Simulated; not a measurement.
# H₂BrO (doublet): PBE0, B3LYP, r2SCANh over a scan of the distance O1–H3 along a hydrogen transfer, cc-pVDZ

Aim: run H₂BrO (doublet) with these functionals over a scan of the distance O1–H3 along a hydrogen transfer, and hold them against the top wave-function level at the same points.

Computed with an electronic-structure code, Gaussian basis. Level: cc-pVDZ, all electrons in the functionals.

To be run: PBE0, B3LYP, r2SCANh, at 0.892 Å; 0.960 Å; 1.055 Å; 1.150 Å; 1.245 Å; 1.340 Å; 1.435 Å; 1.530 Å; 1.625 Å.

8 further runs of the same task are left out: 1 for a mislabelled method, 2 for a known fault of the program, 5 that didn't finish.

### 1 The system

The geometry derives from fragments relaxed apart (PBE0/def2-TZVP) and kept rigid, so it is no stationary point. A hydrogen atom is moved between rigid fragments. No spin-orbit coupling is included. The filled d shell of Br may be among the frozen orbitals whatever the setting's name suggests; the logs give the count.

4 atoms, charge 0, spin multiplicity 2.

Atoms are counted from 1 here; the program's logs count them from 0.

Bond lengths: O1–H2 0.960 Å, O1–H3 0.960 Å. Angles: H2–O1–H3 105.1°.

Geometry (Å):

```xyz
4
BrH2O
O    -0.9663   -0.2316    0.0000
H    -1.2156    0.6949    0.0000
H    -0.0068   -0.2316    0.0000
Br    2.1887   -0.2316    0.0000
```

No dispersion term is added. B3LYP takes the VWN-RPA correlation.

The geometry shown and the zero of energy belong to the point 0.960 Å. The yardstick, UCCSDT(Q), and other wave-function levels (R restricted, U unrestricted, valence and pair active spaces) come from earlier runs.

### 2 PBE0, 0.892 Å

Contents of in.yaml:

```yaml
crystal:
  periodic: [false, false, false]
  atoms:
    - {symbol: O, position_ang: [-0.949423, -0.231644, 0.000000]}
    - {symbol: H, position_ang: [-1.198732, 0.694932, 0.000000]}
    - {symbol: H, position_ang: [-0.057423, -0.231644, 0.000000]}
    - {symbol: Br, position_ang: [2.205577, -0.231644, 0.000000]}
basis:
  gaussian: {orbitals: cc-pVDZ}
magnetization: {spin_polarized: true, initial_magnetization: 1}
hamiltonian: {xc: {name: PBE0}}
output: {forces: true, orbitals: {seedname: orbitals}}
```

Run with:

```sh
$ dft run in.yaml --threads 1 --pin off --events-out ev --progress --plain --max-ram 2393MiB
```

The log of the run (excerpt; [...] marks lines left out):

```text
Functional definition: PBE0
  name "PBE0"
  cite "Adamo & Barone, J. Chem. Phys. 110, 6158 (1999) doi:10.1063/1.478522"
  cite "Perdew, Burke & Ernzerhof, Phys. Rev. Lett. 77, 3865 (1996) doi:10.1103/PhysRevLett.77.3865"
  parent pbe
[...]
530 factors; integrals over basis functions are off by at most 1.6e-3 eV
[...]
mean field -72113.36054608 eV, -2650.1171198769 hartree, gradient 5.5e-6 eV, S^2 0.751959; 4 other end points of the search recorded, 0 dependent functions left out
[...]
reference -72113.36056171 eV, -2650.1171204513 hartree; 23, 22 occupied and 28, 29 virtual orbitals, 530 factors
Total energy: -72113.36056171 eV, -2650.1171204513 hartree
Atom 0 at    -0.949423    -0.231644     0.000000 Å, force    -5.149899    -0.212969     0.000000 eV/Å
Atom 1 at    -1.198732     0.694932     0.000000 Å, force    -0.007259     0.197749    -0.000000 eV/Å
Atom 2 at    -0.057423    -0.231644     0.000000 Å, force     4.777633     0.002406     0.000000 eV/Å
Atom 3 at     2.205577    -0.231644     0.000000 Å, force     0.379525     0.012814    -0.000000 eV/Å
Dipole moment:     0.227775     0.313910     0.000000 e Å
```

Wall time 3.9 s (1 thread of Arm Neoverse V2, shared host).

From the report: ⟨S²⟩ of the determinant 0.752 (pure doublet: 0.75).

Orbitals, density, ELF and potential are computed afterwards from the orbital file.

Frontier orbitals at PBE0/cc-pVDZ (alpha spin), with the share of their density that lies nearest to each atom:

| orbital | energy (eV) | lies on |
| --- | --- | --- |
| HOMO | -8.38 | O1 85 %; H2 9 %; H3 6 % |
| LUMO | 2.39 | H2 64 %; O1 19 %; H3 13 % |

ELF in a plane through or near 4 of the atoms.

Values, 10 rows by 14 columns:
```
0.00 0.00 0.00 0.00 0.00 0.00 0.00 0.00 0.00 0.00 0.00 0.00 0.00 0.00
0.00 0.00 0.00 0.01 0.02 0.00 0.00 0.00 0.00 0.00 0.00 0.00 0.00 0.00
0.00 0.01 0.26 0.50 0.51 0.31 0.00 0.04 0.34 0.29 0.01 0.00 0.00 0.00
0.00 0.20 0.65 0.85 0.84 0.66 0.03 0.29 0.82 0.77 0.10 0.00 0.00 0.00
0.01 0.48 0.87 0.45 0.44 0.86 0.17 0.92 0.17 0.72 0.07 0.00 0.00 0.00
0.02 0.54 0.87 0.41 0.62 0.75 0.17 0.85 0.76 0.83 0.15 0.00 0.00 0.00
0.01 0.42 0.84 0.76 0.65 0.88 0.11 0.05 0.83 0.91 0.53 0.00 0.00 0.00
0.00 0.18 0.63 0.83 0.84 0.73 0.22 0.00 0.52 0.80 0.16 0.00 0.00 0.00
0.00 0.01 0.23 0.48 0.50 0.34 0.04 0.00 0.00 0.02 0.00 0.00 0.00 0.00
0.00 0.00 0.00 0.01 0.01 0.00 0.00 0.00 0.00 0.00 0.00 0.00 0.00 0.00
```
The map spans 9.6 Å across and 6.2 Å up, centred on the molecule. Atoms in the plane (x, y in Å): O1 (0.9, 0.4), H2 (1.3, -0.5), H3 (0.0, 0.2), Br4 (-2.2, -0.1).

On the surface of density 0.002 e/bohr³ the electrostatic potential runs from -1.85 V near O1 to 1.96 V near H2.

The spin density lies nearest to Br4 94 %.

### 3 PBE0, 0.960 Å

Contents of in.yaml:

```yaml
crystal:
  periodic: [false, false, false]
  atoms:
    - {symbol: O, position_ang: [-0.966305, -0.231644, 0.000000]}
    - {symbol: H, position_ang: [-1.215614, 0.694932, 0.000000]}
    - {symbol: H, position_ang: [-0.006776, -0.231644, 0.000000]}
    - {symbol: Br, position_ang: [2.188695, -0.231644, 0.000000]}
basis:
  gaussian: {orbitals: cc-pVDZ}
magnetization: {spin_polarized: true, initial_magnetization: 1}
hamiltonian: {xc: {name: PBE0}}
output: {forces: true, orbitals: {seedname: orbitals}}
```

The command is unchanged.

The log of the run:

```text
Functional definition: PBE0
  name "PBE0"
  cite "Adamo & Barone, J. Chem. Phys. 110, 6158 (1999) doi:10.1063/1.478522"
  cite "Perdew, Burke & Ernzerhof, Phys. Rev. Lett. 77, 3865 (1996) doi:10.1103/PhysRevLett.77.3865"
  parent pbe
  parameter a = 0.25
  parameter kappa = 0.804
  parameter beta = 0.06672455060314922
  exchange = (1 - a)*pbe_x(kappa = kappa, mu = beta*pi^2/3) + a*exact_x
  correlation = pbe_c(beta = beta)
531 factors; integrals over basis functions are off by at most 1.4e-3 eV
mean field evaluation 1: about -72109.8590 eV, gradient 3.2e1 eV
mean field evaluation 2: about -72093.5663 eV, gradient 6.4e1 eV
mean field evaluation 4: about -72113.4066 eV, gradient 4.5e0 eV
mean field evaluation 8: about -72113.5166 eV, gradient 2.3e-1 eV
mean field evaluation 16: about -72113.5170 eV, gradient 3.3e-4 eV
mean field evaluation 32: about -72113.5148 eV, gradient 5.4e-2 eV
mean field -72113.51701152 eV, -2650.1228698761 hartree, gradient 5.4e-8 eV, S^2 0.751947; 4 other end points of the search recorded, 0 dependent functions left out
the calculation of the forces begins
reference -72113.51702715 eV, -2650.1228704502 hartree; 23, 22 occupied and 28, 29 virtual orbitals, 531 factors
Total energy: -72113.51702715 eV, -2650.1228704502 hartree
Atom 0 at    -0.966305    -0.231644     0.000000 Å, force    -0.689739    -0.388190     0.000000 eV/Å
Atom 1 at    -1.215614     0.694932     0.000000 Å, force     0.064627     0.278060    -0.000000 eV/Å
Atom 2 at    -0.006776    -0.231644     0.000000 Å, force     0.223026     0.099411    -0.000000 eV/Å
Atom 3 at     2.188695    -0.231644     0.000000 Å, force     0.402086     0.010718    -0.000000 eV/Å
Dipole moment:     0.218827     0.312483     0.000000 e Å
```

Run time: 4.8 s. Hardware: 1 thread of Arm Neoverse V2, shared host.

From the report: ⟨S²⟩ of the determinant 0.752 (pure doublet: 0.75).

Orbitals, density, ELF and potential are computed afterwards from the orbital file.

Frontier orbitals at PBE0/cc-pVDZ (alpha spin), with the share of their density that lies nearest to each atom:

| orbital | energy (eV) | lies on |
| --- | --- | --- |
| HOMO-1 | -9.21 | Br4 71 %; O1 19 %; H3 8 % |
| HOMO | -8.41 | O1 85 %; H2 9 %; H3 6 % |
| LUMO | 2.31 | H2 61 %; O1 20 %; H3 15 % |

ELF in a plane through or near 4 of the atoms.

Ten even steps from ' ' (0.00) to '@' (0.98):
```
                                                        
                                                        
                                                        
          ..::::::::..                                  
        ::--++++++==--        ..--==--..                
      ::==**######**++      ..==**##**--                
    ..==**##%%%%%%%%**    ..::**%%%%##++..              
    --++##%%%%%%%%%%##..  ++**##%%@@%%**..              
  ..==**%%%%==::==##%%--::@@@@++..####==                
  ..++##%%%%--++====##==::@@@@**--####==                
  ..++##%%##==++**--##++::%%%%####@@%%**..              
  ..++##%%##::++----%%++..==++++%%@@@@%%--..            
    ==**%%%%##++**%%%%++..    ==%%@@@@%%++..            
    --++##%%%%%%%%%%%%++::    --##@@%%%%==              
    ..--**##%%%%%%%%##++::    ..==%%%%**..              
      ::==++######**++--..      ..----::                
        ::--==++++==--..                                
            ......                                      
                                                        
                                                        
```
The map spans 9.6 Å across and 6.2 Å up, centred on the molecule. Atoms in the plane (x, y in Å): O1 (0.9, 0.4), H2 (1.3, -0.5), H3 (0.0, 0.2), Br4 (-2.2, -0.1).

On the surface of density 0.002 e/bohr³ the electrostatic potential runs from -1.82 V near O1 to 1.96 V near H2.

The spin density lies nearest to Br4 93 %.

### 4 PBE0, 1.055 Å

Contents of in.yaml:

```yaml
crystal:
  periodic: [false, false, false]
  atoms:
    - {symbol: O, position_ang: [-0.990173, -0.231644, 0.000000]}
    - {symbol: H, position_ang: [-1.239482, 0.694932, 0.000000]}
    - {symbol: H, position_ang: [0.064827, -0.231644, 0.000000]}
    - {symbol: Br, position_ang: [2.164827, -0.231644, 0.000000]}
basis:
  gaussian: {orbitals: cc-pVDZ}
magnetization: {spin_polarized: true, initial_magnetization: 1}
hamiltonian: {xc: {name: PBE0}}
output: {orbitals: {seedname: orbitals}}
```

Same command.

The log of the run (excerpt; [...] marks lines left out):

```text
Functional definition: PBE0
  name "PBE0"
  cite "Adamo & Barone, J. Chem. Phys. 110, 6158 (1999) doi:10.1063/1.478522"
  cite "Perdew, Burke & Ernzerhof, Phys. Rev. Lett. 77, 3865 (1996) doi:10.1103/PhysRevLett.77.3865"
  parent pbe
[...]
531 factors; integrals over basis functions are off by at most 1.5e-3 eV
[...]
mean field -72113.35102714 eV, -2650.1167700623 hartree, gradient 2.2e-6 eV, S^2 0.751941; 4 other end points of the search recorded, 0 dependent functions left out
reference -72113.35104265 eV, -2650.1167706326 hartree; 23, 22 occupied and 28, 29 virtual orbitals, 531 factors
Total energy: -72113.35104265 eV, -2650.1167706326 hartree
```

It took 3.8 s on 1 thread of Arm Neoverse V2, shared host.

From the report: ⟨S²⟩ of the determinant 0.752 (pure doublet: 0.75).

From 0.960 Å: +0.166 eV.

### 5 PBE0, 1.150 Å

Contents of in.yaml:

```yaml
crystal:
  periodic: [false, false, false]
  atoms:
    - {symbol: O, position_ang: [-1.013923, -0.231644, 0.000000]}
    - {symbol: H, position_ang: [-1.263232, 0.694932, 0.000000]}
    - {symbol: H, position_ang: [0.136077, -0.231644, 0.000000]}
    - {symbol: Br, position_ang: [2.141077, -0.231644, 0.000000]}
basis:
  gaussian: {orbitals: cc-pVDZ}
magnetization: {spin_polarized: true, initial_magnetization: 1}
hamiltonian: {xc: {name: PBE0}}
output: {orbitals: {seedname: orbitals}}
```

Same command.

The log of the run (excerpt; [...] marks lines left out):

```text
Functional definition: PBE0
  name "PBE0"
  cite "Adamo & Barone, J. Chem. Phys. 110, 6158 (1999) doi:10.1063/1.478522"
  cite "Perdew, Burke & Ernzerhof, Phys. Rev. Lett. 77, 3865 (1996) doi:10.1103/PhysRevLett.77.3865"
  parent pbe
[...]
531 factors; integrals over basis functions are off by at most 1.7e-3 eV
[...]
mean field -72112.97432757 eV, -2650.1029266086 hartree, gradient 3.4e-6 eV, S^2 0.752005; 2 other end points of the search recorded, 0 dependent functions left out
reference -72112.97434282 eV, -2650.1029271692 hartree; 23, 22 occupied and 28, 29 virtual orbitals, 531 factors
Total energy: -72112.97434282 eV, -2650.1029271692 hartree
```

Run time: 3.7 s. Hardware: 1 thread of Arm Neoverse V2, shared host.

From the report: ⟨S²⟩ of the determinant 0.752 (pure doublet: 0.75).

From 0.960 Å: +0.543 eV.

Orbitals, density, ELF and potential are computed afterwards from the orbital file.

Frontier orbitals at PBE0/cc-pVDZ (alpha spin), with the share of their density that lies nearest to each atom:

| orbital | energy (eV) | lies on |
| --- | --- | --- |
| HOMO-1 | -9.05 | O1 85 %; H2 9 % |
| HOMO | -8.99 | Br4 65 %; O1 24 %; H3 9 % |
| LUMO | 1.76 | H2 46 %; H3 24 %; O1 21 % |

ELF in a plane through or near 4 of the atoms.

Values, 10 rows by 14 columns:
```
0.00 0.00 0.00 0.00 0.00 0.00 0.00 0.00 0.00 0.00 0.00 0.00 0.00 0.00
0.00 0.00 0.00 0.01 0.02 0.00 0.00 0.00 0.00 0.00 0.00 0.00 0.00 0.00
0.00 0.02 0.28 0.50 0.55 0.26 0.00 0.05 0.37 0.38 0.04 0.00 0.00 0.00
0.00 0.20 0.66 0.84 0.85 0.56 0.10 0.36 0.85 0.83 0.22 0.00 0.00 0.00
0.01 0.41 0.85 0.73 0.38 0.82 0.54 0.84 0.25 0.82 0.16 0.00 0.00 0.00
0.02 0.47 0.85 0.29 0.67 0.74 0.41 0.72 0.83 0.92 0.39 0.00 0.00 0.00
0.01 0.38 0.83 0.75 0.45 0.85 0.10 0.10 0.84 0.95 0.72 0.01 0.00 0.00
0.00 0.17 0.63 0.83 0.86 0.73 0.15 0.00 0.49 0.79 0.33 0.00 0.00 0.00
0.00 0.00 0.15 0.35 0.41 0.24 0.02 0.00 0.00 0.00 0.00 0.00 0.00 0.00
0.00 0.00 0.00 0.01 0.02 0.00 0.00 0.00 0.00 0.00 0.00 0.00 0.00 0.00
```
The map spans 9.5 Å across and 6.1 Å up, centred on the molecule. Atoms in the plane (x, y in Å): O1 (1.0, 0.4), H2 (1.4, -0.5), H3 (-0.2, 0.2), Br4 (-2.1, -0.1).

On the surface of density 0.002 e/bohr³ the electrostatic potential runs from -1.58 V near O1 to 2.14 V near H2.

The spin density lies nearest to Br4 79 %; O1 17 %.

### 6 PBE0, 1.245 Å

Contents of in.yaml:

```yaml
crystal:
  periodic: [false, false, false]
  atoms:
    - {symbol: O, position_ang: [-1.037673, -0.231644, 0.000000]}
    - {symbol: H, position_ang: [-1.286982, 0.694932, 0.000000]}
    - {symbol: H, position_ang: [0.207327, -0.231644, 0.000000]}
    - {symbol: Br, position_ang: [2.117327, -0.231644, 0.000000]}
basis:
  gaussian: {orbitals: cc-pVDZ}
magnetization: {spin_polarized: true, initial_magnetization: 1}
hamiltonian: {xc: {name: PBE0}}
output: {orbitals: {seedname: orbitals}}
```

The command is unchanged.

The log of the run (excerpt; [...] marks lines left out):

```text
Functional definition: PBE0
  name "PBE0"
  cite "Adamo & Barone, J. Chem. Phys. 110, 6158 (1999) doi:10.1063/1.478522"
  cite "Perdew, Burke & Ernzerhof, Phys. Rev. Lett. 77, 3865 (1996) doi:10.1103/PhysRevLett.77.3865"
  parent pbe
[...]
532 factors; integrals over basis functions are off by at most 1.8e-3 eV
[...]
mean field -72112.60177463 eV, -2650.0892355405 hartree, gradient 5.0e-6 eV, S^2 0.765247; 5 other end points of the search recorded, 0 dependent functions left out
reference -72112.60178957 eV, -2650.0892360896 hartree; 23, 22 occupied and 28, 29 virtual orbitals, 532 factors
Total energy: -72112.60178957 eV, -2650.0892360896 hartree
```

Run time: 7.5 s. Hardware: 1 thread of Arm Neoverse V2, shared host.

From the report: ⟨S²⟩ of the determinant 0.765 (pure doublet: 0.75).

From 0.960 Å: +0.915 eV.

### 7 PBE0, 1.340 Å

Contents of in.yaml:

```yaml
crystal:
  periodic: [false, false, false]
  atoms:
    - {symbol: O, position_ang: [-1.061423, -0.231644, 0.000000]}
    - {symbol: H, position_ang: [-1.310732, 0.694932, 0.000000]}
    - {symbol: H, position_ang: [0.278577, -0.231644, 0.000000]}
    - {symbol: Br, position_ang: [2.093577, -0.231644, 0.000000]}
basis:
  gaussian: {orbitals: cc-pVDZ}
magnetization: {spin_polarized: true, initial_magnetization: 1}
hamiltonian: {xc: {name: PBE0}}
output: {orbitals: {seedname: orbitals}}
```

The command is unchanged.

The log of the run (excerpt; [...] marks lines left out):

```text
Functional definition: PBE0
  name "PBE0"
  cite "Adamo & Barone, J. Chem. Phys. 110, 6158 (1999) doi:10.1063/1.478522"
  cite "Perdew, Burke & Ernzerhof, Phys. Rev. Lett. 77, 3865 (1996) doi:10.1103/PhysRevLett.77.3865"
  parent pbe
[...]
534 factors; integrals over basis functions are off by at most 1.5e-3 eV
[...]
mean field -72112.36708082 eV, -2650.0806107022 hartree, gradient 2.7e-6 eV, S^2 0.770418; 10 other end points of the search recorded, 0 dependent functions left out
reference -72112.36709573 eV, -2650.0806112499 hartree; 23, 22 occupied and 28, 29 virtual orbitals, 534 factors
Total energy: -72112.36709573 eV, -2650.0806112499 hartree
```

It took 10 s on 1 thread of Arm Neoverse V2, shared host.

From the report: ⟨S²⟩ of the determinant 0.770 (pure doublet: 0.75).

From 0.960 Å: +1.150 eV.

Orbitals, density, ELF and potential are computed afterwards from the orbital file.

Frontier orbitals at PBE0/cc-pVDZ (alpha spin), with the share of their density that lies nearest to each atom:

| orbital | energy (eV) | lies on |
| --- | --- | --- |
| HOMO | -8.66 | Br4 93 % |
| LUMO | 0.62 | H3 35 %; H2 25 %; Br4 20 % |

ELF in a plane through or near 4 of the atoms.

Ten even steps from '0' (0.00) to '9' (0.97):
```
0000000000000000000000000000
0000000000000000000000000000
0000000000000000000000000000
0000001111000000000000000000
0000145554100001332100000000
0001367776200014665310000000
0002478887321127887410000000
0012588887545558887410000000
0013586335668877237410000000
0013563642679976137410000000
0012552672678855799750000000
0012563433655533799972000000
0002476446742212799872000000
0001478888741001688871000000
0001368888631000368740000000
0000256777421000013200000000
0000023443200000000000000000
0000001111000000000000000000
0000000000000000000000000000
0000000000000000000000000000
```
The map spans 9.4 Å across and 6.1 Å up, centred on the molecule. Atoms in the plane (x, y in Å): O1 (1.0, 0.4), H2 (1.4, -0.5), H3 (-0.3, 0.2), Br4 (-2.1, -0.1).

log10 of the density (e/Å³) in the same plane.

Values, 10 rows by 14 columns:
```
-4.0 -4.0 -4.0 -3.9 -4.0 -4.0 -4.0 -4.0 -4.0 -4.0 -4.0 -4.0 -4.0 -4.0
-4.0 -4.0 -3.4 -2.9 -2.8 -3.1 -3.5 -3.6 -3.1 -3.4 -4.0 -4.0 -4.0 -4.0
-4.0 -2.9 -2.2 -1.6 -1.5 -1.9 -2.2 -1.8 -1.3 -1.6 -2.4 -4.0 -4.0 -4.0
-3.6 -2.3 -1.5 -0.8 -0.6 -1.1 -1.2 -0.8  0.0 -0.5 -1.5 -3.2 -4.0 -4.0
-3.2 -1.9 -1.0  0.0  0.2 -0.4 -0.4 -0.1  1.0  0.1 -1.1 -2.8 -4.0 -4.0
-3.1 -1.8 -0.8  0.5  1.9 -0.1 -0.4 -0.4  0.2  0.1 -1.0 -2.7 -4.0 -4.0
-3.2 -2.0 -1.0 -0.1  0.2 -0.5 -1.1 -1.3 -0.7 -0.5 -1.4 -2.9 -4.0 -4.0
-3.6 -2.4 -1.6 -0.8 -0.6 -1.1 -1.7 -2.4 -1.8 -1.7 -2.3 -3.6 -4.0 -4.0
-4.0 -3.2 -2.5 -1.9 -1.8 -2.1 -2.7 -3.5 -3.5 -3.4 -3.7 -4.0 -4.0 -4.0
-4.0 -4.0 -3.5 -2.9 -2.8 -3.1 -3.7 -4.0 -4.0 -4.0 -4.0 -4.0 -4.0 -4.0
```
The map spans 9.4 Å across and 6.1 Å up, centred on the molecule. Atoms in the plane (x, y in Å): O1 (1.0, 0.4), H2 (1.4, -0.5), H3 (-0.3, 0.2), Br4 (-2.1, -0.1).

On the surface of density 0.002 e/bohr³ the electrostatic potential runs from -0.86 V near O1 to 2.71 V near H2.

The spin density lies nearest to O1 45 %; Br4 39 %; H3 12 % (both signs).

### 8 PBE0, 1.435 Å

Contents of in.yaml:

```yaml
crystal:
  periodic: [false, false, false]
  atoms:
    - {symbol: O, position_ang: [-1.085173, -0.231644, 0.000000]}
    - {symbol: H, position_ang: [-1.334482, 0.694932, 0.000000]}
    - {symbol: H, position_ang: [0.349827, -0.231644, 0.000000]}
    - {symbol: Br, position_ang: [2.069827, -0.231644, 0.000000]}
basis:
  gaussian: {orbitals: cc-pVDZ}
magnetization: {spin_polarized: true, initial_magnetization: 1}
hamiltonian: {xc: {name: PBE0}}
output: {orbitals: {seedname: orbitals}}
```

Same command.

The log of the run (excerpt; [...] marks lines left out):

```text
Functional definition: PBE0
  name "PBE0"
  cite "Adamo & Barone, J. Chem. Phys. 110, 6158 (1999) doi:10.1063/1.478522"
  cite "Perdew, Burke & Ernzerhof, Phys. Rev. Lett. 77, 3865 (1996) doi:10.1103/PhysRevLett.77.3865"
  parent pbe
[...]
532 factors; integrals over basis functions are off by at most 1.9e-3 eV
[...]
mean field -72112.31571147 eV, -2650.0787229133 hartree, gradient 3.1e-6 eV, S^2 0.762299; 10 other end points of the search recorded, 0 dependent functions left out
reference -72112.31572631 eV, -2650.0787234589 hartree; 23, 22 occupied and 28, 29 virtual orbitals, 532 factors
Total energy: -72112.31572631 eV, -2650.0787234589 hartree
```

Wall time 8.5 s (1 thread of Arm Neoverse V2, shared host).

From the report: ⟨S²⟩ of the determinant 0.762 (pure doublet: 0.75).

From 0.960 Å: +1.201 eV.

### 9 PBE0, 1.530 Å

Contents of in.yaml:

```yaml
crystal:
  periodic: [false, false, false]
  atoms:
    - {symbol: O, position_ang: [-1.108923, -0.231644, 0.000000]}
    - {symbol: H, position_ang: [-1.358232, 0.694932, 0.000000]}
    - {symbol: H, position_ang: [0.421077, -0.231644, 0.000000]}
    - {symbol: Br, position_ang: [2.046077, -0.231644, 0.000000]}
basis:
  gaussian: {orbitals: cc-pVDZ}
magnetization: {spin_polarized: true, initial_magnetization: 1}
hamiltonian: {xc: {name: PBE0}}
output: {forces: true, orbitals: {seedname: orbitals}}
```

Launched as before.

The log of the run:

```text
Functional definition: PBE0
  name "PBE0"
  cite "Adamo & Barone, J. Chem. Phys. 110, 6158 (1999) doi:10.1063/1.478522"
  cite "Perdew, Burke & Ernzerhof, Phys. Rev. Lett. 77, 3865 (1996) doi:10.1103/PhysRevLett.77.3865"
  parent pbe
  parameter a = 0.25
  parameter kappa = 0.804
  parameter beta = 0.06672455060314922
  exchange = (1 - a)*pbe_x(kappa = kappa, mu = beta*pi^2/3) + a*exact_x
  correlation = pbe_c(beta = beta)
531 factors; integrals over basis functions are off by at most 1.6e-3 eV
mean field evaluation 1: about -72103.5556 eV, gradient 4.1e1 eV
mean field evaluation 2: about -72057.7430 eV, gradient 9.6e1 eV
mean field evaluation 4: about -72111.9715 eV, gradient 9.5e0 eV
mean field evaluation 8: about -72112.4163 eV, gradient 4.5e-1 eV
mean field evaluation 16: about -72112.4174 eV, gradient 2.9e-4 eV
mean field evaluation 32: about -72112.4226 eV, gradient 2.4e-3 eV
mean field evaluation 64: about -72112.4174 eV, gradient 3.5e-6 eV
mean field -72112.42261194 eV, -2650.0826514331 hartree, gradient 4.2e-6 eV, S^2 0.753504; 11 other end points of the search recorded, 0 dependent functions left out
the calculation of the forces begins
reference -72112.42262671 eV, -2650.0826519758 hartree; 23, 22 occupied and 28, 29 virtual orbitals, 531 factors
WARN: the results are in doubt because the forces break the atoms' symmetry
Total energy: -72112.42262671 eV, -2650.0826519758 hartree
Atom 0 at    -1.108923    -0.231644     0.000000 Å, force     0.546835    -1.075834     0.130910 eV/Å
Atom 1 at    -1.358232     0.694932     0.000000 Å, force    -0.275708     1.122650    -0.000000 eV/Å
Atom 2 at     0.421077    -0.231644     0.000000 Å, force     1.632536    -0.105924    -0.254167 eV/Å
Atom 3 at     2.046077    -0.231644     0.000000 Å, force    -1.903663     0.059108     0.123257 eV/Å
Dipole moment:    -0.670503     0.343659    -0.017487 e Å
In doubt: the forces break the atoms' symmetry
```

Wall time 9.5 s (1 thread of Arm Neoverse V2, shared host).

From the report: ⟨S²⟩ of the determinant 0.754 (pure doublet: 0.75). The program marks this result as in doubt; its last lines say why.

From 0.960 Å: +1.094 eV.

(Continued in part 2 of 3.)
